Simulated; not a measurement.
# TaGa3: response to strain, displacements and fields, part 2 of 2

This session takes TaGa3 and sets out to get the zone-centre modes, read the electric field gradients at the nuclei and compute the elastic constants.

DFT LDA, scalar-relativistic, plane waves, PAW. Earlier steps stand in the parts before.

### Step 4. Strained cells: the elastic tensor

Contents of input.yaml:

```yaml
crystal:
  lattice:
    - [-1.8696664437, 1.8696664437, 4.2864802791]
    - [1.8696664437, -1.8696664437, 4.2864802791]
    - [1.8696664437, 1.8696664437, -4.2864802791]
  atoms:
    - { symbol: Ta, position: [0.0, 0.0, 0.0] }
    - { symbol: Ga, position: [0.75, 0.25, 0.5] }
    - { symbol: Ga, position: [0.25, 0.75, 0.5] }
    - { symbol: Ga, position: [0.5, 0.5, 0.0] }
basis:
  ecutwfc: 420
kpoints:
  mp_grid: { grid: [16, 16, 16] }
hamiltonian:
  xc: lda
scf:
  occupations: { method: fermi_dirac, width: 0.15 }
output:
  forces: true
  stress: true
  eigenvalues: true
elastic:
  mode: relaxed_ion
  amplitude: 0.005
  stencil: two_point
```

Launch:

```
$ dft run input.yaml --threads 1 --pin off --max-ram 3072MiB --backend cpu --events-out ev --progress --plain --runs-dir out
```

The log of the run:

```text
Warning: RAYON_NUM_THREADS=1 ignored (pool sized by the plan → 1); use --threads N
band count auto-derived: 34 (N_el = 52.0; filled up to band 26; 32 by the electrons, moments and atoms)
Engine: dft, aarch64-unknown-linux-gnu
Pseudopotentials: kind: paw
Pseudopotential: Ta, paw, valence charge 13, recommended cutoff 420 eV (normal), Ta.paw
Pseudopotential: Ga, paw, valence charge 13, recommended cutoff 420 eV (normal), Ga.paw
Functional definition: SPW92
  exchange = slater_x
  correlation = pw_c
Crystal: 4 atoms, lattice volume = 59.936 Å³
Basis set: ecut = 420 eV, 1195 PW (Γ)
Bands: 34, of which v1, the nominal top of the filled ones, is band 26 counted from 1 (25 counted from 0)
Symmetry: 16 space group operations
Space group: I4/mmm (ITA 139), of the structure as read, at distance tolerance 3.9e-5 Å
k-points: 349 of 4096
Non-local potential: Ta, projectors of the file, l = 0: 3, l = 1: 2, l = 2: 2, l = 3: 1
Non-local potential: Ga, projectors of the file, l = 0: 2, l = 1: 2, l = 2: 3, l = 3: 1
PAW form: soft (Blöchl's): semilocal exchange-correlation on the pseudo side does not see the compensation charge
PAW frozen core: Ta, regenerated for the run's functional, and the local potential with it (the file was generated under x = pbe(κ = 0.804, μ = 0.2195149727645171), c = pbe(β = 0.06672455060314922))
PAW frozen core: Ga, regenerated for the run's functional, and the local potential with it (the file was generated under x = pbe(κ = 0.804, μ = 0.2195149727645171), c = pbe(β = 0.06672455060314922))
PAW one-centre angular grid: Ta, 590 points (default); XC on 64 Gauss nodes
PAW one-centre angular grid: Ga, 590 points (default); XC on 64 Gauss nodes
Initial density: superposition of atomic densities (neutral atoms: chi_scale 0, normalization atom), corrected by the library's trained network
Initial wavefunctions: pseudopotential atomic-orbital guess
Functional: x = slater, c = lda
SCF iter   1: F=—  HF=-20804.531229 eV  |F-HF|=—  |Δ(HF+E_count)|=         —  Δρ=6.04e-3  dr2=1.51e-2  ethr=1.77e-3  ⟨swp⟩=5.6  Hψ=52878  notcnv=0
preconditioner: auto → Kerker (q_TF=auto, 2.664 Å⁻¹)  [metal: Δε(μ)=0.018 eV  Ē_g=15.836 eV  σ=0.150 eV  W_gap=0.03  n_scr=14 (ndim 8)  ℏωp=31.8 eV  f_vac=0.000  D(μ)=0.86/eV (n_scr^D=2)]
SCF iter   2: F=—  HF=-20804.527545 eV  |F-HF|=—  |Δ(HF+E_count)|=   3.68e-3  Δρ=2.63e-3  dr2=3.10e-3  ethr=2.91e-5  ⟨swp⟩=2.0  Hψ=19939  notcnv=0
SCF iter   3: F=—  HF=-20804.526915 eV  |F-HF|=—  |Δ(HF+E_count)|=   6.30e-4  Δρ=1.63e-3  dr2=1.10e-3  ethr=5.97e-6  ⟨swp⟩=2.1  Hψ=16009  notcnv=0
SCF iter   4: F=—  HF=-20804.526659 eV  |F-HF|=—  |Δ(HF+E_count)|=   2.56e-4  Δρ=2.36e-4  dr2=4.55e-5  ethr=2.11e-6  ⟨swp⟩=2.3  Hψ=15178  notcnv=0
SCF iter   5: F=—  HF=-20804.526644 eV  |F-HF|=—  |Δ(HF+E_count)|=   1.53e-5  Δρ=4.75e-5  dr2=1.65e-6  ethr=8.75e-8  ⟨swp⟩=2.0  Hψ=18123  notcnv=0
SCF iter   6: F=—  HF=-20804.526643 eV  |F-HF|=—  |Δ(HF+E_count)|=   1.16e-6  Δρ=1.64e-5  dr2=9.71e-8  ethr=3.17e-9  ⟨swp⟩=2.0  Hψ=19581  notcnv=0
SCF iter   7: F=—  HF=-20804.526643 eV  |F-HF|=—  |Δ(HF+E_count)|=   4.48e-8  Δρ=1.01e-5  dr2=4.47e-8  ethr=1.87e-10  ⟨swp⟩=2.0  Hψ=19469  notcnv=0
SCF iter   8: F=—  HF=-20804.526643 eV  |F-HF|=—  |Δ(HF+E_count)|=   5.61e-8  Δρ=2.52e-6  dr2=4.14e-9  ethr=8.59e-11  ⟨swp⟩=2.0  Hψ=19429  notcnv=0
SCF iter   9: F=—  HF=-20804.526643 eV  |F-HF|=—  |Δ(HF+E_count)|=  2.91e-11  Δρ=5.70e-7  dr2=3.04e-10  ethr=7.96e-12  ⟨swp⟩=2.0  Hψ=19196  notcnv=0
SCF iter  10: F=—  HF=-20804.526643 eV  |F-HF|=—  |Δ(HF+E_count)|=  9.46e-11  Δρ=1.30e-7  dr2=1.94e-11  ethr=5.85e-13 (applied; sched 1.00e-12)  ⟨swp⟩=2.0  Hψ=19477  notcnv=0
SCF iter  11: F=—  HF=-20804.526643 eV  |F-HF|=—  |Δ(HF+E_count)|=    0.00e0  Δρ=5.36e-8  dr2=1.16e-12  ethr=3.73e-14 (applied; sched 1.00e-12)  ⟨swp⟩=2.0  Hψ=13899  notcnv=0  defer=9
SCF iter  12: F=—  HF=-20804.526643 eV  |F-HF|=—  |Δ(HF+E_count)|=  3.64e-12  Δρ=1.56e-8  dr2=1.33e-13  ethr=2.23e-15 (applied; sched 1.00e-12)  ⟨swp⟩=2.0  Hψ=19585  notcnv=0  defer=9
SCF iter  13: F=-20804.526643 eV  HF=-20804.526643 eV  |F-HF|=1.09e-11  |Δ(HF+E_count)|=  3.64e-12  Δρ=5.01e-9  dr2=2.63e-14  ethr=1.00e-12  ⟨swp⟩=4.1  Hψ=39549  notcnv=0
SCF 1 converged in 13 iterations: F = -20804.526643 eV  dr2 = 2.63e-14
Crystal: 4 atoms, lattice volume = 59.637 Å³
Basis set: ecut = 420 eV, 1167 PW (Γ)
Symmetry: 8 space group operations
k-points: 621 of 4096
Initial density: handed on by an earlier stage of this run
Initial wavefunctions: pseudopotential atomic-orbital guess (no wavefunctions were taken with the density)
iter 1 solved again at ethr=9.08e-5 eV; its pass at ethr=3.10e-3 eV (dr2=4.72e-2 eV) is discarded
SCF iter   1: F=—  HF=-20804.542638 eV  |F-HF|=—  |Δ(HF+E_count)|=         —  Δρ=1.57e-2  dr2=4.72e-2  ethr=9.08e-5  ⟨swp⟩=1.0  Hψ=119414  notcnv=0
preconditioner: auto → Kerker (q_TF=auto, 2.667 Å⁻¹)  [metal: Δε(μ)=0.003 eV  Ē_g=15.768 eV  σ=0.150 eV  W_gap=0.00  n_scr=14 (ndim 8)  ℏωp=31.9 eV  f_vac=0.000  D(μ)=0.89/eV (n_scr^D=2)]
SCF iter   2: F=—  HF=-20804.528116 eV  |F-HF|=—  |Δ(HF+E_count)|=   1.45e-2  Δρ=6.78e-3  dr2=8.71e-3  ethr=9.08e-5  ⟨swp⟩=2.0  Hψ=30296  notcnv=0
SCF iter   3: F=—  HF=-20804.525742 eV  |F-HF|=—  |Δ(HF+E_count)|=   2.37e-3  Δρ=2.09e-3  dr2=1.61e-3  ethr=1.68e-5  ⟨swp⟩=2.0  Hψ=34006  notcnv=0
SCF iter   4: F=—  HF=-20804.525302 eV  |F-HF|=—  |Δ(HF+E_count)|=   4.40e-4  Δρ=5.83e-4  dr2=2.04e-4  ethr=3.10e-6  ⟨swp⟩=2.0  Hψ=30661  notcnv=0
SCF iter   5: F=—  HF=-20804.525379 eV  |F-HF|=—  |Δ(HF+E_count)|=   7.63e-5  Δρ=1.42e-4  dr2=8.46e-6  ethr=3.92e-7  ⟨swp⟩=2.0  Hψ=34669  notcnv=0
SCF iter   6: F=—  HF=-20804.525377 eV  |F-HF|=—  |Δ(HF+E_count)|=   1.72e-6  Δρ=3.33e-5  dr2=6.53e-7  ethr=1.63e-8  ⟨swp⟩=2.1  Hψ=34333  notcnv=0
SCF iter   7: F=—  HF=-20804.525377 eV  |F-HF|=—  |Δ(HF+E_count)|=   2.98e-7  Δρ=2.04e-5  dr2=1.76e-7  ethr=1.26e-9  ⟨swp⟩=2.0  Hψ=34774  notcnv=0
SCF iter   8: F=—  HF=-20804.525377 eV  |F-HF|=—  |Δ(HF+E_count)|=   1.06e-7  Δρ=7.16e-6  dr2=3.22e-8  ethr=3.39e-10  ⟨swp⟩=2.0  Hψ=31991  notcnv=0
SCF iter   9: F=—  HF=-20804.525377 eV  |F-HF|=—  |Δ(HF+E_count)|=   1.47e-8  Δρ=1.70e-6  dr2=2.37e-9  ethr=6.19e-11  ⟨swp⟩=2.0  Hψ=34466  notcnv=0
SCF iter  10: F=—  HF=-20804.525377 eV  |F-HF|=—  |Δ(HF+E_count)|=   1.12e-9  Δρ=2.46e-7  dr2=6.12e-11  ethr=4.55e-12  ⟨swp⟩=2.0  Hψ=35548  notcnv=0
SCF iter  11: F=—  HF=-20804.525377 eV  |F-HF|=—  |Δ(HF+E_count)|=  2.91e-11  Δρ=3.90e-8  dr2=1.15e-12  ethr=1.18e-13 (applied; sched 1.00e-12)  ⟨swp⟩=2.0  Hψ=35696  notcnv=0
SCF iter  12: F=—  HF=-20804.525377 eV  |F-HF|=—  |Δ(HF+E_count)|=    0.00e0  Δρ=1.30e-8  dr2=1.74e-13  ethr=1.00e-12  ⟨swp⟩=4.8  Hψ=74115  notcnv=0
SCF iter  13: F=-20804.525377 eV  HF=-20804.525377 eV  |F-HF|=0.00e0  |Δ(HF+E_count)|=    0.00e0  Δρ=7.99e-9  dr2=2.87e-14  ethr=1.00e-12  ⟨swp⟩=4.1  Hψ=70092  notcnv=0
SCF 2 converged in 13 iterations: F = -20804.525377 eV  dr2 = 2.87e-14
relax step   1: F+E_penalty+E_count = -20804.52537724 eV  Δ(F+E_penalty+E_count) = +0.000e0 eV  max|allowed force component| = 3.055e-6 eV/Å  Δτ_max = 0.0000 Å  (13 SCF iters, accepted)
Initial wavefunctions: those handed on with the density
iter 1 solved again at ethr=1.00e-12 eV; its pass at ethr=3.10e-3 eV (dr2=7.88e-14 eV) is discarded
SCF iter   1: F=—  HF=-20804.525377 eV  |F-HF|=—  |Δ(HF+E_count)|=         —  Δρ=7.99e-9  dr2=2.87e-14  ethr=1.00e-12  ⟨swp⟩=2.5  Hψ=92520  notcnv=0
preconditioner: auto → Kerker (q_TF=auto, 2.667 Å⁻¹)  [metal: Δε(μ)=0.001 eV  Ē_g=15.930 eV  σ=0.150 eV  W_gap=0.00  n_scr=14 (ndim 8)  ℏωp=31.9 eV  f_vac=0.000  D(μ)=0.87/eV (n_scr^D=2)]
SCF iter   2: F=-20804.525377 eV  HF=-20804.525377 eV  |F-HF|=3.64e-12  |Δ(HF+E_count)|=  1.09e-11  Δρ=4.02e-9  dr2=1.12e-14  ethr=1.00e-12  ⟨swp⟩=4.2  Hψ=72344  notcnv=0
SCF 3 converged in 2 iterations: F = -20804.525377 eV  dr2 = 1.12e-14
Crystal: 4 atoms, lattice volume = 60.236 Å³
iter 1 solved again at ethr=9.01e-5 eV; its pass at ethr=3.10e-3 eV (dr2=4.69e-2 eV) is discarded
SCF iter   1: F=—  HF=-20804.542335 eV  |F-HF|=—  |Δ(HF+E_count)|=         —  Δρ=1.55e-2  dr2=4.68e-2  ethr=9.01e-5  ⟨swp⟩=1.0  Hψ=119550  notcnv=0
preconditioner: auto → Kerker (q_TF=auto, 2.662 Å⁻¹)  [metal: Δε(μ)=0.005 eV  Ē_g=16.027 eV  σ=0.150 eV  W_gap=0.01  n_scr=14 (ndim 8)  ℏωp=31.7 eV  f_vac=0.000  D(μ)=0.86/eV (n_scr^D=2)]
SCF iter   2: F=—  HF=-20804.528109 eV  |F-HF|=—  |Δ(HF+E_count)|=   1.42e-2  Δρ=6.72e-3  dr2=8.70e-3  ethr=9.01e-5  ⟨swp⟩=2.0  Hψ=29972  notcnv=0
SCF iter   3: F=—  HF=-20804.525770 eV  |F-HF|=—  |Δ(HF+E_count)|=   2.34e-3  Δρ=2.01e-3  dr2=1.55e-3  ethr=1.67e-5  ⟨swp⟩=2.0  Hψ=33894  notcnv=0
SCF iter   4: F=—  HF=-20804.525353 eV  |F-HF|=—  |Δ(HF+E_count)|=   4.17e-4  Δρ=5.77e-4  dr2=1.98e-4  ethr=2.98e-6  ⟨swp⟩=2.0  Hψ=30774  notcnv=0
SCF iter   5: F=—  HF=-20804.525428 eV  |F-HF|=—  |Δ(HF+E_count)|=   7.45e-5  Δρ=1.39e-4  dr2=9.12e-6  ethr=3.80e-7  ⟨swp⟩=2.0  Hψ=34655  notcnv=0
SCF iter   6: F=—  HF=-20804.525424 eV  |F-HF|=—  |Δ(HF+E_count)|=   3.73e-6  Δρ=3.19e-5  dr2=6.40e-7  ethr=1.75e-8  ⟨swp⟩=2.1  Hψ=34005  notcnv=0
SCF iter   7: F=—  HF=-20804.525426 eV  |F-HF|=—  |Δ(HF+E_count)|=   1.84e-6  Δρ=2.11e-5  dr2=1.82e-7  ethr=1.23e-9  ⟨swp⟩=2.0  Hψ=34833  notcnv=0
SCF iter   8: F=—  HF=-20804.525426 eV  |F-HF|=—  |Δ(HF+E_count)|=   1.44e-7  Δρ=7.90e-6  dr2=3.36e-8  ethr=3.49e-10  ⟨swp⟩=2.0  Hψ=31627  notcnv=0
SCF iter   9: F=—  HF=-20804.525426 eV  |F-HF|=—  |Δ(HF+E_count)|=   2.10e-8  Δρ=1.93e-6  dr2=2.50e-9  ethr=6.46e-11  ⟨swp⟩=2.0  Hψ=34394  notcnv=0
SCF iter  10: F=—  HF=-20804.525426 eV  |F-HF|=—  |Δ(HF+E_count)|=   1.54e-9  Δρ=2.88e-7  dr2=7.41e-11  ethr=4.81e-12  ⟨swp⟩=2.0  Hψ=35021  notcnv=0
SCF iter  11: F=—  HF=-20804.525426 eV  |F-HF|=—  |Δ(HF+E_count)|=  2.91e-11  Δρ=5.19e-8  dr2=2.01e-12  ethr=1.42e-13 (applied; sched 1.00e-12)  ⟨swp⟩=2.0  Hψ=36278  notcnv=0
SCF iter  12: F=—  HF=-20804.525426 eV  |F-HF|=—  |Δ(HF+E_count)|=  3.64e-12  Δρ=1.42e-8  dr2=1.68e-13  ethr=3.86e-15 (applied; sched 1.00e-12)  ⟨swp⟩=2.1  Hψ=35423  notcnv=0
SCF iter  13: F=-20804.525426 eV  HF=-20804.525426 eV  |F-HF|=7.28e-12  |Δ(HF+E_count)|=  3.64e-12  Δρ=7.88e-9  dr2=3.16e-14  ethr=1.00e-12  ⟨swp⟩=4.2  Hψ=70458  notcnv=0
SCF 4 converged in 13 iterations: F = -20804.525426 eV  dr2 = 3.16e-14
relax step   1: F+E_penalty+E_count = -20804.52542555 eV  Δ(F+E_penalty+E_count) = +0.000e0 eV  max|allowed force component| = 1.712e-4 eV/Å  Δτ_max = 0.0000 Å  (13 SCF iters, accepted)
iter 1 solved again at ethr=1.57e-12 eV; its pass at ethr=3.10e-3 eV (dr2=8.16e-10 eV) is discarded
SCF iter   1: F=—  HF=-20804.525426 eV  |F-HF|=—  |Δ(HF+E_count)|=         —  Δρ=1.69e-6  dr2=4.55e-10  ethr=1.57e-12  ⟨swp⟩=3.3  Hψ=98029  notcnv=0
preconditioner: auto → Kerker (q_TF=auto, 2.662 Å⁻¹)  [metal: Δε(μ)=0.006 eV  Ē_g=15.864 eV  σ=0.150 eV  W_gap=0.01  n_scr=14 (ndim 8)  ℏωp=31.7 eV  f_vac=0.000  D(μ)=0.89/eV (n_scr^D=2)]
SCF iter   2: F=—  HF=-20804.525426 eV  |F-HF|=—  |Δ(HF+E_count)|=  2.18e-11  Δρ=9.34e-7  dr2=1.69e-10  ethr=8.75e-13 (applied; sched 1.00e-12)  ⟨swp⟩=1.0  Hψ=21096  notcnv=0
SCF iter   3: F=—  HF=-20804.525426 eV  |F-HF|=—  |Δ(HF+E_count)|=  7.28e-12  Δρ=8.56e-8  dr2=3.49e-12  ethr=3.25e-13 (applied; sched 1.00e-12)  ⟨swp⟩=1.0  Hψ=21125  notcnv=0
SCF iter   4: F=—  HF=-20804.525426 eV  |F-HF|=—  |Δ(HF+E_count)|=    0.00e0  Δρ=3.34e-8  dr2=6.00e-13  ethr=6.72e-15 (applied; sched 1.00e-12)  ⟨swp⟩=2.0  Hψ=34815  notcnv=0
SCF iter   5: F=—  HF=-20804.525426 eV  |F-HF|=—  |Δ(HF+E_count)|=  7.28e-12  Δρ=1.21e-8  dr2=1.37e-13  ethr=1.15e-15 (applied; sched 1.00e-12)  ⟨swp⟩=2.0  Hψ=34510  notcnv=0
SCF iter   6: F=-20804.525426 eV  HF=-20804.525426 eV  |F-HF|=3.64e-12  |Δ(HF+E_count)|=    0.00e0  Δρ=2.67e-9  dr2=8.00e-15  ethr=1.00e-12  ⟨swp⟩=4.0  Hψ=67321  notcnv=0
SCF 5 converged in 6 iterations: F = -20804.525426 eV  dr2 = 8.00e-15
relax step   2: F+E_penalty+E_count = -20804.52542555 eV  Δ(F+E_penalty+E_count) = -4.573e-9 eV  max|allowed force component| = 1.656e-5 eV/Å  Δτ_max = 0.0000 Å  (6 SCF iters, accepted)
[... 48 lines left out ...]
relax step   1: F+E_penalty+E_count = -20804.52625892 eV  Δ(F+E_penalty+E_count) = +0.000e0 eV  max|allowed force component| = 8.559e-3 eV/Å  Δτ_max = 0.0000 Å  (11 SCF iters, accepted)
[... 11 lines left out ...]
relax step   2: F+E_penalty+E_count = -20804.52626523 eV  Δ(F+E_penalty+E_count) = -6.310e-6 eV  max|allowed force component| = 2.701e-3 eV/Å  Δτ_max = 0.0006 Å  (8 SCF iters, accepted)
[... 8 lines left out ...]
relax step   3: F+E_penalty+E_count = -20804.52626593 eV  Δ(F+E_penalty+E_count) = -6.981e-7 eV  max|allowed force component| = 3.759e-7 eV/Å  Δτ_max = 0.0003 Å  (7 SCF iters, accepted)
iter 1 solved again at ethr=1.00e-12 eV; its pass at ethr=3.10e-3 eV (dr2=6.05e-14 eV) is discarded
SCF iter   1: F=—  HF=-20804.526266 eV  |F-HF|=—  |Δ(HF+E_count)|=         —  Δρ=7.99e-9  dr2=3.60e-14  ethr=1.00e-12  ⟨swp⟩=2.4  Hψ=163024  notcnv=0
SCF iter   2: F=-20804.526266 eV  HF=-20804.526266 eV  |F-HF|=0.00e0  |Δ(HF+E_count)|=  1.46e-11  Δρ=5.26e-9  dr2=1.53e-14  ethr=1.00e-12  ⟨swp⟩=4.2  Hψ=126827  notcnv=0
SCF 12 converged in 2 iterations: F = -20804.526266 eV  dr2 = 1.53e-14
iter 1 solved again at ethr=2.36e-5 eV; its pass at ethr=3.10e-3 eV (dr2=1.23e-2 eV) is discarded
SCF iter   1: F=—  HF=-20804.530632 eV  |F-HF|=—  |Δ(HF+E_count)|=         —  Δρ=7.79e-3  dr2=1.23e-2  ethr=2.36e-5  ⟨swp⟩=1.0  Hψ=211727  notcnv=0
SCF iter   2: F=—  HF=-20804.527626 eV  |F-HF|=—  |Δ(HF+E_count)|=   3.01e-3  Δρ=4.19e-3  dr2=4.02e-3  ethr=2.36e-5  ⟨swp⟩=1.0  Hψ=37332  notcnv=0
SCF iter   3: F=—  HF=-20804.526268 eV  |F-HF|=—  |Δ(HF+E_count)|=   1.36e-3  Δρ=2.90e-4  dr2=3.15e-5  ethr=7.72e-6  ⟨swp⟩=2.4  Hψ=55135  notcnv=0
SCF iter   4: F=—  HF=-20804.526258 eV  |F-HF|=—  |Δ(HF+E_count)|=   9.84e-6  Δρ=3.78e-5  dr2=6.28e-7  ethr=6.06e-8  ⟨swp⟩=2.0  Hψ=55968  notcnv=0
SCF iter   5: F=—  HF=-20804.526259 eV  |F-HF|=—  |Δ(HF+E_count)|=   9.66e-7  Δρ=1.16e-5  dr2=5.04e-8  ethr=1.21e-9  ⟨swp⟩=2.0  Hψ=60306  notcnv=0
SCF iter   6: F=—  HF=-20804.526259 eV  |F-HF|=—  |Δ(HF+E_count)|=   4.41e-8  Δρ=5.93e-6  dr2=1.18e-8  ethr=9.68e-11  ⟨swp⟩=2.0  Hψ=61602  notcnv=0
SCF iter   7: F=—  HF=-20804.526259 eV  |F-HF|=—  |Δ(HF+E_count)|=   8.60e-9  Δρ=2.22e-6  dr2=1.67e-9  ethr=2.26e-11  ⟨swp⟩=2.0  Hψ=53802  notcnv=0
SCF iter   8: F=—  HF=-20804.526259 eV  |F-HF|=—  |Δ(HF+E_count)|=   1.15e-9  Δρ=4.20e-7  dr2=6.44e-11  ethr=3.20e-12  ⟨swp⟩=2.0  Hψ=55389  notcnv=0
SCF iter   9: F=—  HF=-20804.526259 eV  |F-HF|=—  |Δ(HF+E_count)|=  4.73e-11  Δρ=8.42e-8  dr2=2.70e-12  ethr=1.24e-13 (applied; sched 1.00e-12)  ⟨swp⟩=2.0  Hψ=61347  notcnv=0
SCF iter  10: F=—  HF=-20804.526259 eV  |F-HF|=—  |Δ(HF+E_count)|=  3.64e-12  Δρ=1.71e-8  dr2=2.13e-13  ethr=5.19e-15 (applied; sched 1.00e-12)  ⟨swp⟩=2.0  Hψ=61154  notcnv=0
SCF iter  11: F=-20804.526259 eV  HF=-20804.526259 eV  |F-HF|=7.28e-12  |Δ(HF+E_count)|=  7.28e-12  Δρ=4.66e-9  dr2=1.42e-14  ethr=1.00e-12  ⟨swp⟩=4.0  Hψ=122011  notcnv=0
SCF 13 converged in 11 iterations: F = -20804.526259 eV  dr2 = 1.42e-14
relax step   1: F+E_penalty+E_count = -20804.52625893 eV  Δ(F+E_penalty+E_count) = +0.000e0 eV  max|allowed force component| = 8.559e-3 eV/Å  Δτ_max = 0.0000 Å  (11 SCF iters, accepted)
iter 1 solved again at ethr=8.28e-10 eV; its pass at ethr=3.10e-3 eV (dr2=4.31e-7 eV) is discarded
SCF iter   1: F=—  HF=-20804.526265 eV  |F-HF|=—  |Δ(HF+E_count)|=         —  Δρ=4.02e-5  dr2=4.19e-7  ethr=8.28e-10  ⟨swp⟩=2.0  Hψ=142209  notcnv=0
Step cancelled. What follows is not a result of the run: it is the report of the last solve that finished, which converged after 11 SCF iterations.
Free energy (F): -20804.526259 eV
Harris-Foulkes:  -20804.526259 eV  (|F-HF|=7.28e-12)
Internal energy: -20804.457194 eV  (E = F + TS)
E sigma→0 (E₀):  -20804.491727 eV
Entropy (-TS):   -0.069065 eV (-17.266 meV/atom)
Fermi energy:    15.732910 eV
--- Per-component energies (eV) ---
  E_band       = -57.101221
  E_kinetic    = 723.003025
  E_local      = -5300.793332  (includes V_loc(G=0)·N_el)
  E_nonlocal   = 1297.368406
  E_hartree    = 2481.622407
  E_xc         = -428.770177
  E_vxc        = -386.892104  (∫ρ·V_xc dr)
  E_paw        = -13883.501077  (= ΣΔE_a)
  E_vpaw       = -1353.031792  (= ΣTr[D̂ρ^β])
  E_aug_tail   = -0.000238  (compensation charges beyond the density's cutoff)
  E_ewald      = -5698.830550
  E_core_change = 5.444343  (= ΣΔE_core)
  E_smearing   = -0.069065  (= −TS)
  E_closure    = 0.000000  (closes the sum)
  Σ components = -20804.526259   (vs F -20804.526259, Δ=0.00e0)
--- Forces (eV/Å), atoms counted from 1 ---
  atom   1  Ta     0.00000000     0.00000000     0.00000000
  atom   2  Ga     0.00000000     0.00855927     0.00011858
  atom   3  Ga    -0.00000000    -0.00855927    -0.00011858
  atom   4  Ga    -0.00000000    -0.00000000    -0.00000000
  max |Σ_I F_I| component: 1.36e-20 eV/Å
End of that report.
Error: SIGTERM received: cancelled by the caller after 1 completed SCF iterations
```

It took 20 min on 1 thread of Arm Neoverse V2, shared host.

Time ran out before the run ended; nothing from it is used below.

### Step 5. Outcome

The summary covers parts 1 to 2.

| quantity | value |
| --- | --- |
| largest V_zz, in size | 15.72 ×10²¹ V/m² at Ta |

What this shows: 2 runs did not end normally (timeout), so the aim is met only in part. The largest field gradient is at Ta1 (-15.72 ×10²¹ V/m²); where the nucleus has a quadrupole moment, the product sets the coupling seen in NMR or NQR. η is zero at all sites: each lies on an axis of threefold or higher symmetry, or has no gradient. Spin-orbit coupling is left out, which matters for gradients at heavy nuclei. Spin-orbit coupling is left out for Ta. For a metal these values are sensitive to the k mesh.
